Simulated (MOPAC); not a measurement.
# C13H9N (phenanthridine): PM6-D3

Wanted: a geometry optimisation of C13H9N (phenanthridine). 

The results are computed with MOPAC 23.2.5.

12 further runs of the same task are left out: 12 set aside as unsound or not needed.

### Step 1. The molecule

The species is C13H9N (23 atoms), meant as a singlet with charge 0. SMILES: `c1ccc2c(c1)cnc1ccccc12`. All atoms were displaced at random from a relaxed shape. The run starts from this shape.

Some bond lengths: C1–C2 1.395 Å, C2–C3 1.368 Å, C3–C4 1.396 Å, C4–C5 1.421 Å, C1–C6 1.389 Å, C5–C6 1.407 Å, C5–C7 1.426 Å, C7–N8 1.280 Å, N8–C9 1.360 Å, C9–C10 1.395 Å, C10–C11 1.393 Å, C11–C12 1.398 Å, C12–C13 1.369 Å, C4–C14 1.459 Å, C9–C14 1.415 Å, C13–C14 1.382 Å. Some angles: C1–C2–C3 120.9°, C2–C1–C6 119.6°, C2–C3–C4 121.5°, C3–C4–C5 117.7°, C3–C4–C14 124.8°, C5–C4–C14 117.5°, C4–C5–C6 120.5°, C4–C5–C7 117.9°, C6–C5–C7 121.5°, C1–C6–C5 119.6°.

### Step 2. A structure relaxation at PM6-D3

mol.mop

```
PM6-D3 GRADIENTS CYCLES=300 MULLIK GNORM=0.05 DISP AUX(PRECISION=6) T=10M THREADS=1
C13H9N optimise

C     -3.407211 1    -0.154219 1     0.712066 1
C     -2.572708 1    -0.883399 1     1.558571 1
C     -1.217954 1    -0.899861 1     1.367665 1
C     -0.616884 1    -0.170483 1     0.339703 1
C     -1.462338 1     0.583227 1    -0.517789 1
C     -2.855139 1     0.592713 1    -0.320397 1
C     -0.853578 1     1.324960 1    -1.572914 1
N      0.400457 1     1.354643 1    -1.829308 1
C      1.241714 1     0.650297 1    -1.025267 1
C      2.602458 1     0.703492 1    -1.326366 1
C      3.530174 1     0.007662 1    -0.555412 1
C      3.080733 1    -0.773659 1     0.513485 1
C      1.746335 1    -0.843415 1     0.810510 1
C      0.816912 1    -0.134928 1     0.072667 1
H     -4.472263 1    -0.120728 1     0.878829 1
H     -3.026307 1    -1.446334 1     2.370631 1
H     -0.594264 1    -1.479290 1     2.030587 1
H     -3.478817 1     1.163656 1    -0.986415 1
H     -1.493156 1     1.903815 1    -2.241583 1
H      2.912477 1     1.316486 1    -2.154271 1
H      4.580691 1     0.064070 1    -0.792512 1
H      3.805716 1    -1.319227 1     1.088580 1
H      1.424229 1    -1.461558 1     1.628238 1
```

The run is started by

```
$ mopac mol.mop
```

What values should one expect? Wanted: total energy at the end; dipole moment; HOMO energy; LUMO energy; HOMO–LUMO gap; dispersion energy; heat of formation.

Computed results:

At PM6-D3:

| quantity | value |
| --- | --- |
| total energy at the end | -69.55011 Eh |
| dipole moment | 2.45 D |
| HOMO energy | -9.11 eV |
| LUMO energy | -0.81 eV |
| HOMO–LUMO gap | 8.30 eV |
| dispersion energy | -23.47 kJ/mol |
| heat of formation | 59.2 kcal/mol |

In words: At the final geometry: Some bond lengths: C1–C2 1.415 Å, C2–C3 1.382 Å, C3–C4 1.420 Å, C4–C5 1.415 Å, C1–C6 1.382 Å, C5–C6 1.416 Å, C5–C7 1.458 Å, C7–N8 1.312 Å, N8–C9 1.411 Å, C9–C10 1.422 Å, C10–C11 1.380 Å, C11–C12 1.415 Å, C12–C13 1.382 Å, C4–C14 1.455 Å, C9–C14 1.420 Å, C13–C14 1.418 Å. Some angles: C1–C2–C3 120.5°, C2–C1–C6 120.0°, C2–C3–C4 120.4°, C3–C4–C5 118.7°, C3–C4–C14 122.9°, C5–C4–C14 118.4°, C4–C5–C6 120.2°, C4–C5–C7 118.4°, C6–C5–C7 121.4°, C1–C6–C5 120.1°. The optimisation took 49 steps and changed the energy by -0.291 eV. Mulliken charges run from -0.39 on N8 to +0.23 on H20. The measured heat of formation at 298 K is 57.5 kcal/mol (CRC Handbook of Chemistry and Physics); the method is off by +1.7 kcal/mol.

**Sources of the measured values.**

CRC Handbook of Chemistry and Physics quotes, for the gas at 298.15 K: heat of formation 57.5 kcal/mol.

Timing: the MOPAC run behind this (23 atoms in its input) took 0.56 s of wall time on one thread of Arm Neoverse N1. The host was shared with other jobs.
